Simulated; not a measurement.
# C2Cl3F3: single points with varied inputs

How do the results and run time of C2Cl3F3 respond when the settings are drawn wide?

Method: the settings change from run to run; program: unnamed code, Gaussian basis.

## 1. The geometry

The geometry comes from an earlier relaxation with PBE0-D4 in a triple-zeta def2 set; it is a stationary point, not always the lowest conformer.

8 atoms, charge 0, spin multiplicity 1.

Atoms are counted from 1 here; the program's logs count them from 0.

Bond lengths: F1–C2 1.326 Å, C2–F3 1.326 Å, C2–F4 1.326 Å, C2–C5 1.557 Å, C5–Cl6 1.759 Å, C5–Cl7 1.759 Å, C5–Cl8 1.759 Å. Angles: F1–C2–F3 108.6°, F1–C2–F4 108.6°, F1–C2–C5 110.3°, F3–C2–F4 108.6°, F3–C2–C5 110.3°, F4–C2–C5 110.3°, C2–C5–Cl6 108.5°, C2–C5–Cl7 108.5°, C2–C5–Cl8 108.5°, Cl6–C5–Cl7 110.4°, Cl6–C5–Cl8 110.4°, Cl7–C5–Cl8 110.4°.

## 2. wPBEh/aug-cc-pVTZ

Options: density fitting with def2-universal-jkfit, a grid of angular degree 47, a point charge of -1.00 e beside it, high accuracy, the search for lower states set to off.

Contents of in.yaml:

```yaml
crystal:
  periodic: [false, false, false]
  atoms:
    - {symbol: F, position_ang: [0.586509, -1.690322, -0.100818]}
    - {symbol: C, position_ang: [0.251372, -0.509665, -0.601935]}
    - {symbol: F, position_ang: [-0.726851, -0.685312, -1.479207]}
    - {symbol: F, position_ang: [1.301439, -0.006022, -1.235246]}
    - {symbol: C, position_ang: [-0.206981, 0.450630, 0.534973]}
    - {symbol: Cl, position_ang: [-0.638804, 1.997362, -0.181701]}
    - {symbol: Cl, position_ang: [1.123452, 0.648844, 1.667728]}
    - {symbol: Cl, position_ang: [-1.598036, -0.262614, 1.340408]}
basis:
  gaussian: {orbitals: aug-cc-pVTZ, fitting: {mean_field: def2-universal-jkfit}, final_grid: {core_spheres: 20, valence_spheres: 16, degree: 47}, point_charges: [{charge: -1.00, position_ang: [5.048, 0.306, 0.925]}]}
hamiltonian: {xc: {name: wPBEh}}
accuracy: high
scf: {lower_state_search: off}
output: {forces: true}
```

The run is started by

```
$ dft run in.yaml --threads 2 --pin off --events-out ev --progress --plain --max-ram 22528MiB --backend cuda --devices 0, --max-vram 18GiB
```

The log of the run, cut to the lines that bear on the results:

```text
Functional definition: wPBEh
  name "wPBEh"
  cite "Heyd, Scuseria & Ernzerhof, J. Chem. Phys. 118, 8207 (2003) doi:10.1063/1.1564060"
  cite "Krukau, Vydrov, Izmaylov & Scuseria, J. Chem. Phys. 125, 224106 (2006) doi:10.1063/1.2404663"
  cite "Heyd & Scuseria, J. Chem. Phys. 120, 7274 (2004) doi:10.1063/1.1668634"
  cite "Ernzerhof & Perdew, J. Chem. Phys. 109, 3313 (1998) doi:10.1063/1.476928"
  cite "Perdew, Burke & Ernzerhof, Phys. Rev. Lett. 77, 3865 (1996) doi:10.1103/PhysRevLett.77.3865"
  parent pbe
[...]
765 factors; integrals over basis functions are off by at most 8.9e-1 eV
765 factors; integrals over basis functions are off by at most 6.8e-9 eV
[...]
mean field -47778.24700092 eV, -1755.8181920250 hartree, gradient 2.8e-8 eV, S^2 0.000000; 0 other end points of the search recorded, 0 dependent functions left out
[...]
reference -47778.24700672 eV, -1755.8181922378 hartree; 45, 45 occupied and 335, 335 virtual orbitals, 765 factors
Total energy: -47778.24700672 eV, -1755.8181922378 hartree
Atom 0 at     0.586509    -1.690322    -0.100818 Å, force    -0.099982    -0.076022     0.007903 eV/Å
Atom 1 at     0.251372    -0.509665    -0.601935 Å, force     0.620773     0.219988     0.166052 eV/Å
Atom 2 at    -0.726851    -0.685312    -1.479207 Å, force    -0.319606    -0.100460    -0.271505 eV/Å
Atom 3 at     1.301439    -0.006022    -1.235246 Å, force    -0.227447    -0.044214     0.054596 eV/Å
Atom 4 at    -0.206981     0.450630     0.534973 Å, force     0.628143    -0.067319     0.215531 eV/Å
Atom 5 at    -0.638804     1.997362    -0.181701 Å, force    -0.134425     0.231988    -0.138427 eV/Å
Atom 6 at     1.123452     0.648844     1.667728 Å, force     0.010680    -0.033942    -0.196584 eV/Å
Atom 7 at    -1.598036    -0.262614     1.340408 Å, force    -0.368415    -0.144480     0.118057 eV/Å
Dipole moment:     0.335996     0.075014     0.141223 e Å
Checks for a lower state left out: stability, starts, cluster_reference, orbital_swaps, neighbouring_geometries, increment
```

It took 4.8 s on 1 × H100 (card shared with other runs) with 2 threads of AMD EPYC 7R13, shared host; peak host memory 0.94 GiB.

Largest force 0.679 eV/Å, dipole 1.79 D.

## 3. B3LYP5/cc-pVTZ-DK

in.yaml: that of step 2 with these lines changed.

```diff
@@ -12,6 +12,4 @@
 basis:
-  gaussian: {orbitals: aug-cc-pVTZ, fitting: {mean_field: def2-universal-jkfit}, final_grid: {core_spheres: 20, valence_spheres: 16, degree: 47}, point_charges: [{charge: -1.00, position_ang: [5.048, 0.306, 0.925]}]}
-hamiltonian: {xc: {name: wPBEh}}
-accuracy: high
-scf: {lower_state_search: off}
+  gaussian: {orbitals: cc-pVTZ-DK}
+hamiltonian: {xc: {name: B3LYP5}}
 output: {forces: true}
```

The run is started by

```
$ dft run in.yaml --threads 2 --pin off --events-out ev --progress --plain --max-ram 22528MiB --backend cpu
```

The log of the run, cut to the lines that bear on the results:

```text
Functional definition: B3LYP5
  name "B3LYP5"
  cite "Stephens, Devlin, Chabalowski & Frisch, J. Phys. Chem. 98, 11623 (1994) doi:10.1021/j100096a001"
  cite "Becke, Phys. Rev. A 38, 3098 (1988) doi:10.1103/PhysRevA.38.3098"
  cite "Lee, Yang & Parr, Phys. Rev. B 37, 785 (1988) doi:10.1103/PhysRevB.37.785"
  cite "Vosko, Wilk & Nusair, Can. J. Phys. 58, 1200 (1980) doi:10.1139/p80-159"
[...]
1638 factors; their error is unknown
[...]
mean field -47913.19502247 eV, -1760.7774403457 hartree, gradient 2.2e-5 eV, S^2 0.000000; 0 other end points of the search recorded, 0 dependent functions left out
[...]
reference -47913.19526658 eV, -1760.7774493165 hartree; 45, 45 occupied and 207, 207 virtual orbitals, 1638 factors
Total energy: -47913.19526658 eV, -1760.7774493165 hartree
Relativity: scalar
Atom 0 at     0.586509    -1.690322    -0.100818 Å, force     0.127415    -0.437274     0.158247 eV/Å
Atom 1 at     0.251372    -0.509665    -0.601935 Å, force    -0.075200     0.157603     0.186594 eV/Å
Atom 2 at    -0.726851    -0.685312    -1.479207 Å, force    -0.340130    -0.079452    -0.332385 eV/Å
Atom 3 at     1.301439    -0.006022    -1.235246 Å, force     0.381869     0.162340    -0.245556 eV/Å
Atom 4 at    -0.206981     0.450630     0.534973 Å, force     0.094555    -0.198215    -0.234375 eV/Å
Atom 5 at    -0.638804     1.997362    -0.181701 Å, force    -0.157180     0.555669    -0.240428 eV/Å
Atom 6 at     1.123452     0.648844     1.667728 Å, force     0.464159     0.080362     0.411665 eV/Å
Atom 7 at    -1.598036    -0.262614     1.340408 Å, force    -0.495487    -0.241033     0.296238 eV/Å
Dipole moment:    -0.035419     0.074209     0.087847 e Å
```

Wall time 11 s (2 threads of AMD EPYC 7R13, shared host); peak memory 1.1 GiB.

Largest force 0.626 eV/Å, dipole 0.58 D.

## 4. wB97M-V/def2-TZVP

Set apart from the defaults: charge -1, multiplicity 2, atoms shaken by 0.03 Å, a point charge of 0.50 e beside it.

Contents of in.yaml:

```yaml
crystal:
  periodic: [false, false, false]
  atoms:
    - {symbol: F, position_ang: [0.548751, -1.706216, -0.119197]}
    - {symbol: C, position_ang: [0.225139, -0.563225, -0.584253]}
    - {symbol: F, position_ang: [-0.713383, -0.650903, -1.463718]}
    - {symbol: F, position_ang: [1.284327, -0.002778, -1.251972]}
    - {symbol: C, position_ang: [-0.253367, 0.484766, 0.538015]}
    - {symbol: Cl, position_ang: [-0.680266, 1.951750, -0.168230]}
    - {symbol: Cl, position_ang: [1.099669, 0.623321, 1.686479]}
    - {symbol: Cl, position_ang: [-1.590063, -0.269076, 1.345600]}
basis:
  gaussian: {orbitals: def2-TZVP, point_charges: [{charge: 0.50, position_ang: [6.193, -0.660, 0.090]}]}
total_charge: -1
magnetization: {spin_polarized: true, initial_magnetization: 1}
hamiltonian: {xc: {name: wB97M-V}}
output: {forces: true}
```

The command is unchanged.

The log of the run, cut to the lines that bear on the results:

```text
Functional definition: wB97M-V
  name "wB97M-V"
  cite "Mardirossian & Head-Gordon, J. Chem. Phys. 144, 214110 (2016) doi:10.1063/1.4952647"
  cite "Becke, J. Chem. Phys. 107, 8554 (1997) doi:10.1063/1.475007"
  cite "Vydrov & Van Voorhis, J. Chem. Phys. 133, 244103 (2010) doi:10.1063/1.3521275"
  # Of w^i u^j: cxij and so on, Table III.
[...]
  gx(w, u) = 1 - cx + cx01*u + cx10*w
  gss(w, u) = css00 + css04*u^4 + css10*w + css20*w^2 + css43*w^4*u^3
  gos(w, u) = cos00 + cos10*w + (cos20 + cos21*u)*w^2 + (cos60 + cos61*u)*w^6
[...]
      + integral(e_c_pw_mod_opposite_spin*gos(b97_w_opposite, b97_u_opposite)) + vv10(b, c)
1617 factors; their error is unknown
278 factors; integrals over basis functions are off by at most 2.1e-5 eV
[...]
mean field -47793.36748304 eV, -1756.3738594936 hartree, gradient 2.9e-5 eV, S^2 0.752752; 4 other end points of the search recorded, 0 dependent functions left out
[...]
reference -47793.36751930 eV, -1756.3738608262 hartree; 46, 45 occupied and 220, 221 virtual orbitals, 1617 factors
Total energy: -47793.36751930 eV, -1756.3738608262 hartree
Atom 0 at     0.548751    -1.706216    -0.119197 Å, force     0.776793    -2.273373     0.567267 eV/Å
Atom 1 at     0.225139    -0.563225    -0.584253 Å, force     0.016177     5.127710     1.414863 eV/Å
Atom 2 at    -0.713383    -0.650903    -1.463718 Å, force    -1.821031    -1.201522    -2.148623 eV/Å
Atom 3 at     1.284327    -0.002778    -1.251972 Å, force     0.343033    -0.646330     0.144468 eV/Å
Atom 4 at    -0.253367     0.484766     0.538015 Å, force    -1.189083    -2.892529    -2.918404 eV/Å
Atom 5 at    -0.680266     1.951750    -0.168230 Å, force    -0.927862     2.843588    -1.953676 eV/Å
Atom 6 at     1.099669     0.623321     1.686479 Å, force     5.532102     0.423187     3.961907 eV/Å
Atom 7 at    -1.590063    -0.269076     1.345600 Å, force    -2.542836    -1.422530     0.900020 eV/Å
Dipole moment:    -0.338010    -0.327549    -0.605138 e Å
```

Run time: 2 min. Hardware: 2 threads of AMD EPYC 7R13, shared host; peak memory 2.4 GiB.

Largest force 6.818 eV/Å, ⟨S²⟩ 0.753.

## 5. PBE0/ANO-RCC-VTZP

Options: high accuracy.

Contents of in.yaml:

```yaml
crystal:
  periodic: [false, false, false]
  atoms:
    - {symbol: F, position_ang: [0.586509, -1.690322, -0.100818]}
    - {symbol: C, position_ang: [0.251372, -0.509665, -0.601935]}
    - {symbol: F, position_ang: [-0.726851, -0.685312, -1.479207]}
    - {symbol: F, position_ang: [1.301439, -0.006022, -1.235246]}
    - {symbol: C, position_ang: [-0.206981, 0.450630, 0.534973]}
    - {symbol: Cl, position_ang: [-0.638804, 1.997362, -0.181701]}
    - {symbol: Cl, position_ang: [1.123452, 0.648844, 1.667728]}
    - {symbol: Cl, position_ang: [-1.598036, -0.262614, 1.340408]}
basis:
  gaussian: {orbitals: ANO-RCC-VTZP}
hamiltonian: {xc: {name: PBE0}}
accuracy: high
```

Same command.

The log of the run:

```text
Functional definition: PBE0
  name "PBE0"
  cite "Adamo & Barone, J. Chem. Phys. 110, 6158 (1999) doi:10.1063/1.478522"
  cite "Perdew, Burke & Ernzerhof, Phys. Rev. Lett. 77, 3865 (1996) doi:10.1103/PhysRevLett.77.3865"
  parent pbe
  parameter a = 0.25
  parameter kappa = 0.804
  parameter beta = 0.06672455060314922
  exchange = (1 - a)*pbe_x(kappa = kappa, mu = beta*pi^2/3) + a*exact_x
  correlation = pbe_c(beta = beta)
4813 factors; integrals over basis functions are off by at most 3.6e-9 eV
mean field evaluation 1: about -47898.3273 eV, gradient 3.8e1 eV
mean field evaluation 2: about -47896.9378 eV, gradient 5.0e1 eV
mean field evaluation 4: about -47900.1020 eV, gradient 2.5e0 eV
mean field evaluation 8: about -47900.5000 eV, gradient 2.7e-1 eV
mean field evaluation 16: about -47900.5001 eV, gradient 2.3e-4 eV
mean field -47900.50014946 eV, -1760.3109123676 hartree, gradient 1.9e-8 eV, S^2 0.000000; 0 other end points of the search recorded, 0 dependent functions left out
reference -47900.50015367 eV, -1760.3109125223 hartree; 45, 45 occupied and 207, 207 virtual orbitals, 4813 factors
Total energy: -47900.50015367 eV, -1760.3109125223 hartree
Relativity: scalar
```

Run time: 2.3 min. Hardware: 2 threads of AMD EPYC 7R13, shared host; peak memory 2.5 GiB.

(Continued in part 2 of 2.)
